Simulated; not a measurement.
# Nb4SiSb2 (I4/mcm): from the listed cell to zero pressure

Where does the pressure of Nb4SiSb2 (I4/mcm) vanish?

Computed with an electronic-structure code (DFT PBE, scalar-relativistic, plane waves, PAW, unless a step's input says otherwise).

### Step 1. The starting structure

Symmetry: I4/mcm, No. 140, tetragonal system. The conventional cell has a = 10.369 Å, b = 10.369 Å, c = 4.919 Å, α = 90.00°, β = 90.00°, γ = 90.00°. Nb (site symmetry m) is surrounded by 2 Si at 2.61 Å and 4 Sb at 2.83 to 2.99 Å. Si (site symmetry 422) is surrounded by 2 Si at 2.46 Å and 8 Nb at 2.61 Å. Around Sb (site symmetry m2m) lie 8 Nb at 2.83 to 2.99 Å.

Coordinates:

```cif
data_structure
_symmetry_space_group_name_H-M 'I4/mcm'
_symmetry_Int_Tables_number 140
_cell_length_a 10.3686
_cell_length_b 10.3686
_cell_length_c 4.9193
_cell_angle_alpha 90.000
_cell_angle_beta 90.000
_cell_angle_gamma 90.000
_cell_volume 528.86
loop_
_atom_site_label
_atom_site_type_symbol
_atom_site_symmetry_multiplicity
_atom_site_Wyckoff_symbol
_atom_site_fract_x
_atom_site_fract_y
_atom_site_fract_z
_atom_site_occupancy
Nb1 Nb 16 k 0.29454 0.41522 0.00000 1
Si1 Si 4 a 0.00000 0.00000 0.75000 1
Sb1 Sb 8 h 0.85893 0.64107 0.50000 1
```

The moments start at Nb 1.00 μB.

### Step 2. First run, at the start cell

input.yaml

```yaml
crystal:
  lattice:
    - [-5.1843, 5.1843, 2.45965]
    - [5.1843, -5.1843, 2.45965]
    - [5.1843, 5.1843, -2.45965]
  atoms:
    - { symbol: Nb, position: [0.915221, 0.794538, 0.709759], spin: 1.0 }
    - { symbol: Nb, position: [0.794538, 0.084779, 0.879317], spin: 1.0 }
    - { symbol: Nb, position: [0.415221, 0.705462, 0.120683], spin: 1.0 }
    - { symbol: Nb, position: [0.584779, 0.294538, 0.879317], spin: 1.0 }
    - { symbol: Nb, position: [0.705462, 0.584779, 0.290241], spin: 1.0 }
    - { symbol: Nb, position: [0.294538, 0.415221, 0.709759], spin: 1.0 }
    - { symbol: Nb, position: [0.205462, 0.915221, 0.120683], spin: 1.0 }
    - { symbol: Nb, position: [0.084779, 0.205462, 0.290241], spin: 1.0 }
    - { symbol: Si, position: [0.25, 0.25, 0.0] }
    - { symbol: Si, position: [0.75, 0.75, 0.0] }
    - { symbol: Sb, position: [0.641075, 0.858925, 0.5] }
    - { symbol: Sb, position: [0.141075, 0.641075, 0.78215] }
    - { symbol: Sb, position: [0.858925, 0.358925, 0.21785] }
    - { symbol: Sb, position: [0.358925, 0.141075, 0.5] }
basis:
  ecutwfc: 420
  ecutrho_ratio: 4
kpoints:
  mp_grid: { grid: [8, 8, 8] }
hamiltonian:
  xc: pbe
scf:
  occupations: { method: gaussian, width: 0.05 }
output:
  forces: true
  stress: true
  eigenvalues: true
  populations: true
magnetization:
  spin_polarized: true
relax:
  f_tol: 0.01
  max_steps: 60
  cell: { stress_tol: 0.04 }
```

The run is started by

```
dft run input.yaml --threads 4 --pin off --max-ram 10240MiB --backend cpu --events-out ev --progress --plain --runs-dir out
```

Q: Predict the outcome of this session. Wanted: volume; pressure; conventional cell; gap on the mesh.

The runs gave:

| quantity | value |
| --- | --- |
| volume | 19.281 Å³/atom |
| pressure | 0.00 GPa |
| conventional cell | a = 10.450 Å, b = 10.450 Å, c = 4.944 Å, α = 90.00°, β = 90.00°, γ = 90.00° |
| gap on the mesh | none (metal) |

The volume went from 18.89 to 19.28 Å³/atom (+2.1 %), where 0.00 GPa is left. Measured lattice constant a of Nb4SiSb2: 10.3638 Å (160 K; “Discovery of superconductivity in Nb4SiSb2 with a V4SiSb2-type structure and implications of interstitial doping on its physical properties”, 2022, pmc:9386687). This calculation gives 10.450 Å (+0.8 %). 2 values of this kind are on record (10.3638 to 10.3686 Å); this one was drawn at random among those near their median, those with a stated uncertainty first. The calculation has no thermal expansion or zero-point motion. A run loses the moments it was seeded with; other starts can end magnetic. Spin–orbit coupling is left out, though the cell holds Sb; it can open a gap where p bands cross.

**Sources of the measured values.**

Single-crystal X-ray diffraction at 160 K gives a = 10.3638 ± 0.0002 Å and c = 4.9151 ± 0.0002 Å [1]. Silicon atoms form chains along c with a Si–Si distance of 2.4576 ± 0.0001 Å [1]. This is half of c by symmetry, so it is no independent test of a calculated structure. Each Si has eight Nb neighbours at 2.6252 ± 0.0006 Å, and the shortest Nb–Sb contact is 2.8238 ± 0.0007 Å [1]. Nb atoms in adjacent columns approach to 3.0449 ± 0.0013 Å, though slightly shorter Nb–Nb distances also occur in the structure [1].

Powder X-ray diffraction with Rietveld refinement, on a polycrystalline sample at room temperature, gives a = 10.3686 ± 0.0004 Å and c = 4.9193 ± 0.0002 Å [1]. Both exceed the 160 K values, by 0.0048 and 0.0042 Å, as thermal expansion would lead one to expect, although sample form and technique differ too.

Four-point resistivity on a sintered polycrystalline pellet shows a superconducting transition in zero field, with its midpoint at about 1.65 K [1].

Specific heat places the transition at about 1.6 K, from an entropy-conserving construction, and its jump is taken as confirming bulk superconductivity [1]. An α-model fit yields an electronic coefficient of 9.00 mJ mol⁻¹ K⁻² per formula unit [1]. This coefficient includes the electron–phonon enhancement, so it should lie above the value derived from a bare band density of states.

Magnetisation at 1 T is positive and independent of temperature from 10 to 300 K, which is interpreted as Pauli paramagnetism [1].

Sources

[1] "Discovery of superconductivity in Nb4SiSb2 with a V4SiSb2-type structure and implications of interstitial doping on its physical properties" (2022, doi:10.1039/d2tc01510b)

“Discovery of superconductivity in Nb4SiSb2 with a V4SiSb2-type structure and implications of interstitial doping on its physical properties”, 2022, pmc:9386687 reports, for a bulk crystal of Nb4SiSb2 at 160 K: lattice constant a 10.3638 ± 0.0002 Å.

Timing: a run of the PBE cell relaxation behind this (14 atoms in its input) needed 17 min of wall time on 4 threads of Arm Neoverse N1, with a peak memory of 2.6 GiB. The host was shared with other jobs. The program was a development build.
